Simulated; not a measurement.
# GaP2H (triplet): SPW92, PBE, r2SCAN, PBE0, B3LYP over vertical spin and charge gaps and displaced geometries, cc-pVDZ

How well do these functionals follow the top wave-function level for GaP2H (triplet) over vertical spin and charge gaps and displaced geometries?

The runs use an electronic-structure code, Gaussian basis; cc-pVDZ, all electrons in the functionals.

The runs, in order: SPW92, PBE, r2SCAN, PBE0, B3LYP, at charge 0, triplet; charge 0, singlet; charge 0, quintet; charge 1, doublet; charge 1, quartet; displaced geometry v1; displaced geometry v2 (not every functional at every point).

38 further runs of the same task are left out: 10 for a known fault of the program, 15 that didn't finish, 13 set aside as unsound or not needed.

## Step 1: The geometry

The geometry is a PBE0/def2-TZVP stationary point (not a proven minimum). No spin-orbit coupling is included. The filled d shell of Ga may be among the frozen orbitals whatever the setting's name suggests; the logs give the count.

4 atoms, charge 0, spin multiplicity 3.

Atoms are counted from 1 here; the program's logs count them from 0.

Bond lengths: Ga1–P2 2.388 Å, Ga1–H4 1.620 Å, P2–P3 1.988 Å. Angles: P2–Ga1–H4 117.9°, Ga1–P2–P3 87.6°.

As a file:

```
Ga    0.00000   -0.17904    1.16669
P     0.00000    1.06097   -0.87415
P     0.00000   -0.67913   -1.83533
H     0.00000    0.65106    2.55746
```

No dispersion term is added. B3LYP takes the VWN-RPA correlation.

The geometry shown and the zero of energy belong to the point charge 0, triplet. The yardstick, UCCSDT(Q), and other wave-function levels (R restricted, U unrestricted, valence and pair active spaces) come from earlier runs.

## Step 2: SPW92, charge 0, triplet

Input file in.yaml:

```yaml
crystal:
  periodic: [false, false, false]
  atoms:
    - {symbol: Ga, position_ang: [0.000000, -0.179040, 1.166689]}
    - {symbol: P, position_ang: [0.000000, 1.060966, -0.874147]}
    - {symbol: P, position_ang: [0.000000, -0.679126, -1.835334]}
    - {symbol: H, position_ang: [0.000000, 0.651058, 2.557459]}
basis:
  gaussian: {orbitals: cc-pVDZ}
magnetization: {spin_polarized: true, initial_magnetization: 2}
hamiltonian: {xc: {name: SPW92}}
```

Command:

```
> dft run in.yaml --threads 1 --pin off --events-out ev --progress --plain --max-ram 2393MiB
```

Standard output (excerpt; [...] marks lines left out):

```text
Functional definition: SPW92
  name "SPW92"
  cite "Dirac, Proc. Camb. Phil. Soc. 26, 376 (1930) doi:10.1017/S0305004100016108"
  cite "Slater, Phys. Rev. 81, 385 (1951) doi:10.1103/PhysRev.81.385"
  cite "Perdew & Wang, Phys. Rev. B 45, 13244 (1992) doi:10.1103/PhysRevB.45.13244"
[...]
752 factors; integrals over basis functions are off by at most 8.1e-4 eV
[...]
mean field -70817.84470255 eV, -2602.5077907596 hartree, gradient 2.4e-5 eV, S^2 2.003134; 5 other end points of the search recorded, 0 dependent functions left out
reference -70817.84473555 eV, -2602.5077919721 hartree; 32, 30 occupied and 36, 38 virtual orbitals, 752 factors
Total energy: -70817.84473555 eV, -2602.5077919721 hartree
```

It took 6 s on 1 thread of Arm Neoverse V2, shared host.

From the report: ⟨S²⟩ of the determinant 2.003 (pure triplet: 2.00).

## Step 3: SPW92, charge 0, quintet

Edit in.yaml of step 2 so:

```diff
@@ -9,3 +9,3 @@
   gaussian: {orbitals: cc-pVDZ}
-magnetization: {spin_polarized: true, initial_magnetization: 2}
+magnetization: {spin_polarized: true, initial_magnetization: 4}
 hamiltonian: {xc: {name: SPW92}}
```

Same command.

Standard output (excerpt; [...] marks lines left out):

```text
Functional definition: SPW92
  name "SPW92"
  cite "Dirac, Proc. Camb. Phil. Soc. 26, 376 (1930) doi:10.1017/S0305004100016108"
  cite "Slater, Phys. Rev. 81, 385 (1951) doi:10.1103/PhysRev.81.385"
  cite "Perdew & Wang, Phys. Rev. B 45, 13244 (1992) doi:10.1103/PhysRevB.45.13244"
[...]
752 factors; integrals over basis functions are off by at most 8.1e-4 eV
[...]
mean field -70815.19375108 eV, -2602.4103700900 hartree, gradient 3.4e-6 eV, S^2 6.003413; 8 other end points of the search recorded, 0 dependent functions left out
reference -70815.19378436 eV, -2602.4103713130 hartree; 33, 29 occupied and 35, 39 virtual orbitals, 752 factors
Total energy: -70815.19378436 eV, -2602.4103713130 hartree
```

It took 8 s on 1 thread of Arm Neoverse V2, shared host.

From the report: ⟨S²⟩ of the determinant 6.003 (pure quintet: 6.00).

From charge 0, triplet: +255.8 kJ/mol.

## Step 4: PBE, charge 0, triplet

Edit in.yaml of step 3 so:

```diff
@@ -9,3 +9,4 @@
   gaussian: {orbitals: cc-pVDZ}
-magnetization: {spin_polarized: true, initial_magnetization: 4}
-hamiltonian: {xc: {name: SPW92}}
+magnetization: {spin_polarized: true, initial_magnetization: 2}
+hamiltonian: {xc: {name: PBE}}
+output: {orbitals: {seedname: orbitals}}
```

Same command.

Standard output (excerpt; [...] marks lines left out):

```text
Functional definition: PBE
  name "PBE"
  cite "Perdew, Burke & Ernzerhof, Phys. Rev. Lett. 77, 3865 (1996) doi:10.1103/PhysRevLett.77.3865"
  parent pbe
[...]
752 factors; integrals over basis functions are off by at most 8.1e-4 eV
[...]
mean field -70952.65914999 eV, -2607.4621303225 hartree, gradient 2.2e-5 eV, S^2 2.006068; 6 other end points of the search recorded, 0 dependent functions left out
reference -70952.65918666 eV, -2607.4621316699 hartree; 32, 30 occupied and 36, 38 virtual orbitals, 752 factors
Total energy: -70952.65918666 eV, -2607.4621316699 hartree
```

Wall time 10 s (1 thread of Arm Neoverse V2, shared host).

From the report: ⟨S²⟩ of the determinant 2.006 (pure triplet: 2.00).

## Step 5: PBE, charge 0, singlet

Edit in.yaml of step 4 so:

```diff
@@ -9,3 +9,3 @@
   gaussian: {orbitals: cc-pVDZ}
-magnetization: {spin_polarized: true, initial_magnetization: 2}
+magnetization: {spin_polarized: true, initial_magnetization: 0}
 hamiltonian: {xc: {name: PBE}}
```

The command is unchanged.

Standard output (excerpt; [...] marks lines left out):

```text
Functional definition: PBE
  name "PBE"
  cite "Perdew, Burke & Ernzerhof, Phys. Rev. Lett. 77, 3865 (1996) doi:10.1103/PhysRevLett.77.3865"
  parent pbe
[...]
752 factors; integrals over basis functions are off by at most 8.1e-4 eV
[...]
mean field -70952.57025449 eV, -2607.4588634729 hartree, gradient 2.7e-5 eV, S^2 1.007257; 15 other end points of the search recorded, 0 dependent functions left out
reference -70952.57029110 eV, -2607.4588648183 hartree; 31, 31 occupied and 37, 37 virtual orbitals, 752 factors
Total energy: -70952.57029110 eV, -2607.4588648183 hartree
```

Run time: 24 s. Hardware: 1 thread of Arm Neoverse V2, shared host.

From the report: ⟨S²⟩ of the determinant 1.007 (pure singlet: 0.00). The determinant is far from a pure spin state, so its energy mixes those of several spin states (harmless only where they are near-degenerate, as at dissociation).

From charge 0, triplet: +8.6 kJ/mol.

## Step 6: PBE, charge 0, quintet

Edit in.yaml of step 5 so:

```diff
@@ -9,3 +9,3 @@
   gaussian: {orbitals: cc-pVDZ}
-magnetization: {spin_polarized: true, initial_magnetization: 0}
+magnetization: {spin_polarized: true, initial_magnetization: 4}
 hamiltonian: {xc: {name: PBE}}
```

Same command.

Standard output (excerpt; [...] marks lines left out):

```text
Functional definition: PBE
  name "PBE"
  cite "Perdew, Burke & Ernzerhof, Phys. Rev. Lett. 77, 3865 (1996) doi:10.1103/PhysRevLett.77.3865"
  parent pbe
[...]
752 factors; integrals over basis functions are off by at most 8.1e-4 eV
[...]
mean field -70950.20502479 eV, -2607.3719428847 hartree, gradient 3.8e-6 eV, S^2 6.007780; 11 other end points of the search recorded, 0 dependent functions left out
reference -70950.20506354 eV, -2607.3719443087 hartree; 33, 29 occupied and 35, 39 virtual orbitals, 752 factors
Total energy: -70950.20506354 eV, -2607.3719443087 hartree
```

It took 17 s on 1 thread of Arm Neoverse V2, shared host.

From the report: ⟨S²⟩ of the determinant 6.008 (pure quintet: 6.00).

From charge 0, triplet: +236.8 kJ/mol.

## Step 7: PBE, charge 1, doublet

Edit in.yaml of step 6 so:

```diff
@@ -9,3 +9,4 @@
   gaussian: {orbitals: cc-pVDZ}
-magnetization: {spin_polarized: true, initial_magnetization: 4}
+total_charge: 1
+magnetization: {spin_polarized: true, initial_magnetization: 1}
 hamiltonian: {xc: {name: PBE}}
```

Launched as before.

Standard output (excerpt; [...] marks lines left out):

```text
Functional definition: PBE
  name "PBE"
  cite "Perdew, Burke & Ernzerhof, Phys. Rev. Lett. 77, 3865 (1996) doi:10.1103/PhysRevLett.77.3865"
  parent pbe
[...]
752 factors; integrals over basis functions are off by at most 8.1e-4 eV
[...]
mean field -70945.20109494 eV, -2607.1880518546 hartree, gradient 1.1e-5 eV, S^2 0.758994; 11 other end points of the search recorded, 0 dependent functions left out
reference -70945.20113071 eV, -2607.1880531692 hartree; 31, 30 occupied and 37, 38 virtual orbitals, 752 factors
Total energy: -70945.20113071 eV, -2607.1880531692 hartree
```

Run time: 21 s. Hardware: 1 thread of Arm Neoverse V2, shared host.

From the report: ⟨S²⟩ of the determinant 0.759 (pure doublet: 0.75).

From charge 0, triplet: +719.6 kJ/mol.

## Step 8: PBE, charge 1, quartet

Edit in.yaml of step 7 so:

```diff
@@ -10,3 +10,3 @@
 total_charge: 1
-magnetization: {spin_polarized: true, initial_magnetization: 1}
+magnetization: {spin_polarized: true, initial_magnetization: 3}
 hamiltonian: {xc: {name: PBE}}
```

Launched as before.

Standard output (excerpt; [...] marks lines left out):

```text
Functional definition: PBE
  name "PBE"
  cite "Perdew, Burke & Ernzerhof, Phys. Rev. Lett. 77, 3865 (1996) doi:10.1103/PhysRevLett.77.3865"
  parent pbe
[...]
752 factors; integrals over basis functions are off by at most 8.1e-4 eV
[...]
mean field -70942.81224219 eV, -2607.1002631352 hartree, gradient 2.9e-6 eV, S^2 3.759167; 20 other end points of the search recorded, 0 dependent functions left out
reference -70942.81227900 eV, -2607.1002644881 hartree; 32, 29 occupied and 36, 39 virtual orbitals, 752 factors
Total energy: -70942.81227900 eV, -2607.1002644881 hartree
```

Wall time 49 s (1 thread of Arm Neoverse V2, shared host).

From the report: ⟨S²⟩ of the determinant 3.759 (pure quartet: 3.75).

From charge 0, triplet: +950.1 kJ/mol.

## Step 9: PBE, displaced geometry v1

Input file in.yaml:

```yaml
crystal:
  periodic: [false, false, false]
  atoms:
    - {symbol: Ga, position_ang: [-0.010385, -0.185200, 1.182026]}
    - {symbol: P, position_ang: [-0.011219, 1.038663, -0.869963]}
    - {symbol: P, position_ang: [0.036745, -0.642119, -1.873763]}
    - {symbol: H, position_ang: [-0.066031, 0.625251, 2.548833]}
basis:
  gaussian: {orbitals: cc-pVDZ}
magnetization: {spin_polarized: true, initial_magnetization: 2}
hamiltonian: {xc: {name: PBE}}
output: {orbitals: {seedname: orbitals}}
```

Launched as before.

Standard output (excerpt; [...] marks lines left out):

```text
Functional definition: PBE
  name "PBE"
  cite "Perdew, Burke & Ernzerhof, Phys. Rev. Lett. 77, 3865 (1996) doi:10.1103/PhysRevLett.77.3865"
  parent pbe
[...]
752 factors; integrals over basis functions are off by at most 8.6e-4 eV
[...]
mean field -70952.60330855 eV, -2607.4600781875 hartree, gradient 3.6e-5 eV, S^2 2.005682; 4 other end points of the search recorded, 0 dependent functions left out
reference -70952.60334543 eV, -2607.4600795428 hartree; 32, 30 occupied and 36, 38 virtual orbitals, 752 factors
Total energy: -70952.60334543 eV, -2607.4600795428 hartree
```

It took 6 s on 1 thread of Arm Neoverse V2, shared host.

From the report: ⟨S²⟩ of the determinant 2.006 (pure triplet: 2.00).

From charge 0, triplet: +5.4 kJ/mol.

## Step 10: PBE, displaced geometry v2

Input file in.yaml:

```yaml
crystal:
  periodic: [false, false, false]
  atoms:
    - {symbol: Ga, position_ang: [0.059132, -0.174778, 1.163021]}
    - {symbol: P, position_ang: [-0.105742, 1.073602, -0.866221]}
    - {symbol: P, position_ang: [-0.029122, -0.698914, -1.835588]}
    - {symbol: H, position_ang: [0.053987, 0.576000, 2.575419]}
basis:
  gaussian: {orbitals: cc-pVDZ}
magnetization: {spin_polarized: true, initial_magnetization: 2}
hamiltonian: {xc: {name: PBE}}
output: {orbitals: {seedname: orbitals}}
```

The command is unchanged.

Standard output (excerpt; [...] marks lines left out):

```text
Functional definition: PBE
  name "PBE"
  cite "Perdew, Burke & Ernzerhof, Phys. Rev. Lett. 77, 3865 (1996) doi:10.1103/PhysRevLett.77.3865"
  parent pbe
[...]
752 factors; integrals over basis functions are off by at most 8.7e-4 eV
[...]
mean field -70952.67254199 eV, -2607.4626224695 hartree, gradient 3.2e-5 eV, S^2 2.006408; 6 other end points of the search recorded, 0 dependent functions left out
reference -70952.67257872 eV, -2607.4626238193 hartree; 32, 30 occupied and 36, 38 virtual orbitals, 752 factors
Total energy: -70952.67257872 eV, -2607.4626238193 hartree
```

It took 6 s on 1 thread of Arm Neoverse V2, shared host.

From the report: ⟨S²⟩ of the determinant 2.006 (pure triplet: 2.00).

From charge 0, triplet: -1.3 kJ/mol.

## Step 11: r2SCAN, charge 0, triplet

Input file in.yaml:

```yaml
crystal:
  periodic: [false, false, false]
  atoms:
    - {symbol: Ga, position_ang: [0.000000, -0.179040, 1.166689]}
    - {symbol: P, position_ang: [0.000000, 1.060966, -0.874147]}
    - {symbol: P, position_ang: [0.000000, -0.679126, -1.835334]}
    - {symbol: H, position_ang: [0.000000, 0.651058, 2.557459]}
basis:
  gaussian: {orbitals: cc-pVDZ}
magnetization: {spin_polarized: true, initial_magnetization: 2}
hamiltonian: {xc: {name: r2SCAN}}
output: {forces: true}
```

The command is unchanged.

Standard output:

```text
Functional definition: r2SCAN
  name "r2SCAN"
  cite "Furness, Kaplan, Ning, Perdew & Sun, J. Phys. Chem. Lett. 11, 8208 (2020) doi:10.1021/acs.jpclett.0c02405"
  cite "Furness, Kaplan, Ning, Perdew & Sun, J. Phys. Chem. Lett. 11, 9248 (2020) doi:10.1021/acs.jpclett.0c03077"
  parent r2scan
  parameter k0 = 0.174
  parameter k1 = 0.065
  parameter a1 = 4.9479
  exchange = r2scan_x(k0 = k0, k1 = k1, a1 = a1)
  correlation = r2scan_c
752 factors; integrals over basis functions are off by at most 8.1e-4 eV
mean field evaluation 1: about -70966.2854 eV, gradient 1.2e1 eV
mean field evaluation 2: about -70965.8237 eV, gradient 1.4e1 eV
mean field evaluation 4: about -70967.2907 eV, gradient 2.3e0 eV
mean field evaluation 8: about -70967.3351 eV, gradient 6.4e-2 eV
mean field evaluation 16: about -70967.3353 eV, gradient 7.2e-4 eV
mean field evaluation 32: about -70966.5813 eV, gradient 2.1e-1 eV
mean field -70967.33529312 eV, -2608.0014686348 hartree, gradient 6.2e-5 eV, S^2 2.013932; 7 other end points of the search recorded, 0 dependent functions left out
the calculation of the forces begins
reference -70967.33530563 eV, -2608.0014690943 hartree; 32, 30 occupied and 36, 38 virtual orbitals, 752 factors
Total energy: -70967.33530563 eV, -2608.0014690943 hartree
Atom 0 at     0.000000    -0.179040     1.166689 Å, force     0.000000    -0.025853     0.145518 eV/Å
Atom 1 at     0.000000     1.060966    -0.874147 Å, force    -0.000000     0.692446     0.318944 eV/Å
Atom 2 at     0.000000    -0.679126    -1.835334 Å, force     0.000000    -0.678575    -0.474109 eV/Å
Atom 3 at     0.000000     0.651058     2.557459 Å, force    -0.000000     0.011982     0.009646 eV/Å
Dipole moment:     0.000000    -0.051479     0.183061 e Å
```

It took 27 s on 1 thread of Arm Neoverse V2, shared host.

From the report: ⟨S²⟩ of the determinant 2.014 (pure triplet: 2.00).

## Step 12: r2SCAN, charge 0, singlet

Edit in.yaml of step 11 so:

```diff
@@ -9,4 +9,3 @@
   gaussian: {orbitals: cc-pVDZ}
-magnetization: {spin_polarized: true, initial_magnetization: 2}
+magnetization: {spin_polarized: true, initial_magnetization: 0}
 hamiltonian: {xc: {name: r2SCAN}}
-output: {forces: true}
```

The command is unchanged.

Standard output (excerpt; [...] marks lines left out):

```text
Functional definition: r2SCAN
  name "r2SCAN"
  cite "Furness, Kaplan, Ning, Perdew & Sun, J. Phys. Chem. Lett. 11, 8208 (2020) doi:10.1021/acs.jpclett.0c02405"
  cite "Furness, Kaplan, Ning, Perdew & Sun, J. Phys. Chem. Lett. 11, 9248 (2020) doi:10.1021/acs.jpclett.0c03077"
  parent r2scan
[...]
752 factors; integrals over basis functions are off by at most 8.1e-4 eV
[...]
mean field -70967.24708217 eV, -2607.9982269421 hartree, gradient 2.1e-5 eV, S^2 1.015764; 14 other end points of the search recorded, 0 dependent functions left out
reference -70967.24709473 eV, -2607.9982274036 hartree; 31, 31 occupied and 37, 37 virtual orbitals, 752 factors
Total energy: -70967.24709473 eV, -2607.9982274036 hartree
```

Wall time 60 s (1 thread of Arm Neoverse V2, shared host).

From the report: ⟨S²⟩ of the determinant 1.016 (pure singlet: 0.00). The determinant is far from a pure spin state, so its energy mixes those of several spin states (harmless only where they are near-degenerate, as at dissociation).

From charge 0, triplet: +8.5 kJ/mol.

## Step 13: r2SCAN, charge 0, quintet

Edit in.yaml of step 12 so:

```diff
@@ -9,3 +9,4 @@
   gaussian: {orbitals: cc-pVDZ}
-magnetization: {spin_polarized: true, initial_magnetization: 0}
+magnetization: {spin_polarized: true, initial_magnetization: 4}
 hamiltonian: {xc: {name: r2SCAN}}
+output: {forces: true}
```

Launched as before.

Standard output:

```text
Functional definition: r2SCAN
  name "r2SCAN"
  cite "Furness, Kaplan, Ning, Perdew & Sun, J. Phys. Chem. Lett. 11, 8208 (2020) doi:10.1021/acs.jpclett.0c02405"
  cite "Furness, Kaplan, Ning, Perdew & Sun, J. Phys. Chem. Lett. 11, 9248 (2020) doi:10.1021/acs.jpclett.0c03077"
  parent r2scan
  parameter k0 = 0.174
  parameter k1 = 0.065
  parameter a1 = 4.9479
  exchange = r2scan_x(k0 = k0, k1 = k1, a1 = a1)
  correlation = r2scan_c
752 factors; integrals over basis functions are off by at most 8.1e-4 eV
mean field evaluation 1: about -70964.2183 eV, gradient 1.0e1 eV
mean field evaluation 2: about -70964.2544 eV, gradient 1.0e1 eV
mean field evaluation 4: about -70965.0532 eV, gradient 7.5e-1 eV
mean field evaluation 8: about -70965.0540 eV, gradient 4.2e-2 eV
mean field evaluation 16: about -70965.0540 eV, gradient 2.7e-5 eV
mean field evaluation 32: about -70964.7542 eV, gradient 5.8e-2 eV
mean field evaluation 64: about -70965.0351 eV, gradient 1.2e0 eV
mean field -70965.05403653 eV, -2607.9176340012 hartree, gradient 7.8e-6 eV, S^2 6.018983; 7 other end points of the search recorded, 0 dependent functions left out
the calculation of the forces begins
reference -70965.05404935 eV, -2607.9176344724 hartree; 33, 29 occupied and 35, 39 virtual orbitals, 752 factors
Total energy: -70965.05404935 eV, -2607.9176344724 hartree
Atom 0 at     0.000000    -0.179040     1.166689 Å, force     0.000000     0.262977     0.480630 eV/Å
Atom 1 at     0.000000     1.060966    -0.874147 Å, force     0.000000     4.513039     2.754174 eV/Å
Atom 2 at     0.000000    -0.679126    -1.835334 Å, force    -0.000000    -4.753665    -3.232008 eV/Å
Atom 3 at     0.000000     0.651058     2.557459 Å, force    -0.000000    -0.022351    -0.002797 eV/Å
Dipole moment:     0.000000     0.016576     0.233897 e Å
```

It took 34 s on 1 thread of Arm Neoverse V2, shared host.

From the report: ⟨S²⟩ of the determinant 6.019 (pure quintet: 6.00).

From charge 0, triplet: +220.1 kJ/mol.

## Step 14: r2SCAN, charge 1, doublet

Edit in.yaml of step 13 so:

```diff
@@ -9,4 +9,4 @@
   gaussian: {orbitals: cc-pVDZ}
-magnetization: {spin_polarized: true, initial_magnetization: 4}
+total_charge: 1
+magnetization: {spin_polarized: true, initial_magnetization: 1}
 hamiltonian: {xc: {name: r2SCAN}}
-output: {forces: true}
```

The command is unchanged.

Standard output (excerpt; [...] marks lines left out):

```text
Functional definition: r2SCAN
  name "r2SCAN"
  cite "Furness, Kaplan, Ning, Perdew & Sun, J. Phys. Chem. Lett. 11, 8208 (2020) doi:10.1021/acs.jpclett.0c02405"
  cite "Furness, Kaplan, Ning, Perdew & Sun, J. Phys. Chem. Lett. 11, 9248 (2020) doi:10.1021/acs.jpclett.0c03077"
  parent r2scan
[...]
752 factors; integrals over basis functions are off by at most 8.1e-4 eV
[...]
mean field -70959.68072454 eV, -2607.7201684276 hartree, gradient 8.5e-6 eV, S^2 0.782802; 9 other end points of the search recorded, 0 dependent functions left out
reference -70959.68073724 eV, -2607.7201688946 hartree; 31, 30 occupied and 37, 38 virtual orbitals, 752 factors
Total energy: -70959.68073724 eV, -2607.7201688946 hartree
```

Wall time 37 s (1 thread of Arm Neoverse V2, shared host).

From the report: ⟨S²⟩ of the determinant 0.783 (pure doublet: 0.75).

From charge 0, triplet: +738.6 kJ/mol.

(Part 1 of 3 ends here.)
